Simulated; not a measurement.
**GaGeH₂ (doublet): relaxing a cheap start**

Where does this start of GaGeH₂ (doublet) end when it is relaxed?

Method: UKS PBE0/def2-TZVP; program: unnamed code, Gaussian basis.

## 1. The starting structure

4 atoms, charge 0, spin multiplicity 2.

Atoms are counted from 1 here; the program's logs count them from 0.

Bond lengths: Ge1–Ga2 2.500 Å, Ga2–H3 1.637 Å, Ga2–H4 1.637 Å. Angles: Ge1–Ga2–H3 129.3°, Ge1–Ga2–H4 129.3°, H3–Ga2–H4 101.4°.

As a file:

```xyz
4

Ge   -1.2566   -0.0031   -0.0018
Ga    1.2432    0.0031    0.0017
H     2.2770    1.2724    0.0006
H     2.2834   -1.2609    0.0058
```

The start was built by rule and, where that kept it together, relaxed with GFN2-xTB. Sticks and bond lists go by distance. No spin-orbit coupling is included. 

## 2. Relaxation

Contents of in.yaml:

```yaml
crystal:
  periodic: [false, false, false]
  atoms:
    - {symbol: Ge, position_ang: [-1.256564, -0.003146, -0.001757]}
    - {symbol: Ga, position_ang: [1.243208, 0.003112, 0.001738]}
    - {symbol: H, position_ang: [2.277034, 1.272364, 0.000607]}
    - {symbol: H, position_ang: [2.283369, -1.260947, 0.005769]}
basis:
  gaussian: {orbitals: def2-TZVP}
magnetization: {spin_polarized: true, initial_magnetization: 1}
hamiltonian: {xc: pbe0}
relax: {f_tol: 0.004, max_steps: 80}
```

Launch:

```console
$ dft run in.yaml --threads 1 --pin off --events-out ev --progress --plain --max-ram 2176MiB
```

The program printed:

```text
Functional definition: PBE0
  name "PBE0"
  cite "Adamo & Barone, J. Chem. Phys. 110, 6158 (1999) doi:10.1063/1.478522"
  cite "Perdew, Burke & Ernzerhof, Phys. Rev. Lett. 77, 3865 (1996) doi:10.1103/PhysRevLett.77.3865"
  parent pbe
  parameter a = 0.25
  parameter kappa = 0.804
  parameter beta = 0.06672455060314922
  exchange = (1 - a)*pbe_x(kappa = kappa, mu = beta*pi^2/3) + a*exact_x
  correlation = pbe_c(beta = beta)
780 factors; integrals over basis functions are off by at most 1.8e-4 eV
mean field evaluation 1: about -108911.4016 eV, gradient 1.7e1 eV
mean field evaluation 2: about -108910.0374 eV, gradient 2.2e1 eV
mean field evaluation 4: about -108912.6973 eV, gradient 2.0e0 eV
mean field evaluation 8: about -108912.7147 eV, gradient 4.5e-2 eV
mean field evaluation 16: about -108912.7148 eV, gradient 3.7e-5 eV
mean field -108912.71480096 eV, -4002.4684452455 hartree, gradient 8.2e-6 eV, S^2 0.753960; 2 other end points of the search recorded, 0 dependent functions left out
the calculation of the forces begins
reference -108912.71482767 eV, -4002.4684462274 hartree; 33, 32 occupied and 75, 76 virtual orbitals, 780 factors
relax step   1: F+E_penalty+E_count = -108912.71480096 eV  Δ(F+E_penalty+E_count) = +0.000e0 eV  max|allowed force component| = 9.444e-1 eV/Å  Δτ_max = 0.0000 Å  (62 SCF iters, accepted)
these checks for a lower state are left out or cut short: starts, cluster_reference, orbital_swaps, neighbouring_geometries, increment
780 factors; integrals over basis functions are off by at most 2.2e-4 eV
mean field evaluation 32: about -108912.7539 eV, gradient 4.8e0 eV
mean field -108912.82004432 eV, -4002.4723128680 hartree, gradient 9.8e-6 eV, S^2 0.753641; 0 other end points of the search recorded, 0 dependent functions left out
the calculation of the forces begins
reference -108912.82007131 eV, -4002.4723138597 hartree; 33, 32 occupied and 75, 76 virtual orbitals, 780 factors
relax step   2: F+E_penalty+E_count = -108912.82004432 eV  Δ(F+E_penalty+E_count) = -1.052e-1 eV  max|allowed force component| = 4.625e-1 eV/Å  Δτ_max = 0.1950 Å  (54 SCF iters, accepted)
these checks for a lower state are left out or cut short: starts, cluster_reference, orbital_swaps, neighbouring_geometries, increment
780 factors; integrals over basis functions are off by at most 2.4e-4 eV
mean field -108912.84430115 eV, -4002.4732042899 hartree, gradient 9.9e-6 eV, S^2 0.753636; 0 other end points of the search recorded, 0 dependent functions left out
the calculation of the forces begins
reference -108912.84432822 eV, -4002.4732052848 hartree; 33, 32 occupied and 75, 76 virtual orbitals, 780 factors
relax step   3: F+E_penalty+E_count = -108912.84430115 eV  Δ(F+E_penalty+E_count) = -2.426e-2 eV  max|allowed force component| = 5.955e-2 eV/Å  Δτ_max = 0.0602 Å  (56 SCF iters, accepted)
these checks for a lower state are left out or cut short: starts, cluster_reference, orbital_swaps, neighbouring_geometries, increment
780 factors; integrals over basis functions are off by at most 2.4e-4 eV
mean field -108912.84452584 eV, -4002.4732125470 hartree, gradient 1.5e-5 eV, S^2 0.753644; 0 other end points of the search recorded, 0 dependent functions left out
the calculation of the forces begins
reference -108912.84455291 eV, -4002.4732135418 hartree; 33, 32 occupied and 75, 76 virtual orbitals, 780 factors
relax step   4: F+E_penalty+E_count = -108912.84452584 eV  Δ(F+E_penalty+E_count) = -2.247e-4 eV  max|allowed force component| = 1.200e-2 eV/Å  Δτ_max = 0.0041 Å  (48 SCF iters, accepted)
these checks for a lower state are left out or cut short: starts, cluster_reference, orbital_swaps, neighbouring_geometries, increment
780 factors; integrals over basis functions are off by at most 2.4e-4 eV
mean field evaluation 64: about -108912.8445 eV, gradient 1.0e-5 eV
mean field -108912.84453463 eV, -4002.4732128702 hartree, gradient 8.0e-6 eV, S^2 0.753646; 0 other end points of the search recorded, 0 dependent functions left out
the calculation of the forces begins
reference -108912.84456170 eV, -4002.4732138650 hartree; 33, 32 occupied and 75, 76 virtual orbitals, 780 factors
relax step   5: F+E_penalty+E_count = -108912.84453463 eV  Δ(F+E_penalty+E_count) = -8.794e-6 eV  max|allowed force component| = 5.291e-4 eV/Å  Δτ_max = 0.0012 Å  (48 SCF iters, accepted)
780 factors; integrals over basis functions are off by at most 2.4e-4 eV
mean field evaluation 96: about -108912.5463 eV, gradient 2.5e0 eV
mean field -108912.84453463 eV, -4002.4732128702 hartree, gradient 8.0e-6 eV, S^2 0.753646; 4 other end points of the search recorded, 0 dependent functions left out
the calculation of the forces begins
reference -108912.84456170 eV, -4002.4732138650 hartree; 33, 32 occupied and 75, 76 virtual orbitals, 780 factors
Total energy: -108912.84456170 eV, -4002.4732138650 hartree
Atom 0 at    -1.117884    -0.002799    -0.001563 Å, force     0.000529     0.000001     0.000001 eV/Å
Atom 1 at     1.337597     0.003348     0.001870 Å, force    -0.000393    -0.000001    -0.000001 eV/Å
Atom 2 at     2.160300     1.351756     0.000282 Å, force    -0.000068    -0.000146     0.000000 eV/Å
Atom 3 at     2.167034    -1.340922     0.005768 Å, force    -0.000069     0.000146    -0.000000 eV/Å
Dipole moment:    -0.172178    -0.000431    -0.000241 e Å
```

Wall time 34 s (1 thread of Intel Xeon 6975P-C, shared host); peak memory 0.3 GiB.

Energy and force along the way:

```csv
step,energy from step 1 (eV),largest force component (eV/Å)
1,0.0000,0.9445
2,-0.1052,0.4625
3,-0.1295,0.0595
4,-0.1297,0.0120
5,-0.1297,0.0005
```

Bonds that changed most:

```csv
bond,before (Å),after (Å),change (Å)
Ga2–H3,1.637,1.580,-0.057
Ga2–H4,1.637,1.580,-0.057
Ge1–Ga2,2.500,2.455,-0.044
```

Mulliken charges at the end point, from the report:

```csv
atom,value (e)
Ge1,-0.06
Ga2,0.22
H3,-0.08
H4,-0.08
```

At the end: Bond lengths: Ge1–Ga2 2.455 Å, Ga2–H3 1.580 Å, Ga2–H4 1.580 Å. Angles: Ge1–Ga2–H3 121.5°, Ge1–Ga2–H4 121.5°, H3–Ga2–H4 116.9°.

## 3. Results

| quantity | value |
| --- | --- |
| steps | 5 |
| energy gained | 0.130 eV |
| shift from the start (rms) | 0.130 Å |
| total energy | -108912.8446 eV |
| dipole moment | 0.83 D |
| ⟨S²⟩ | 0.754 |

The bonds of the start are those of the end. Ga2–H3 went from 1.637 to 1.580 Å. No vibrations were run, so this is a stationary point, not a proven minimum, and this spin need not be the ground state's.
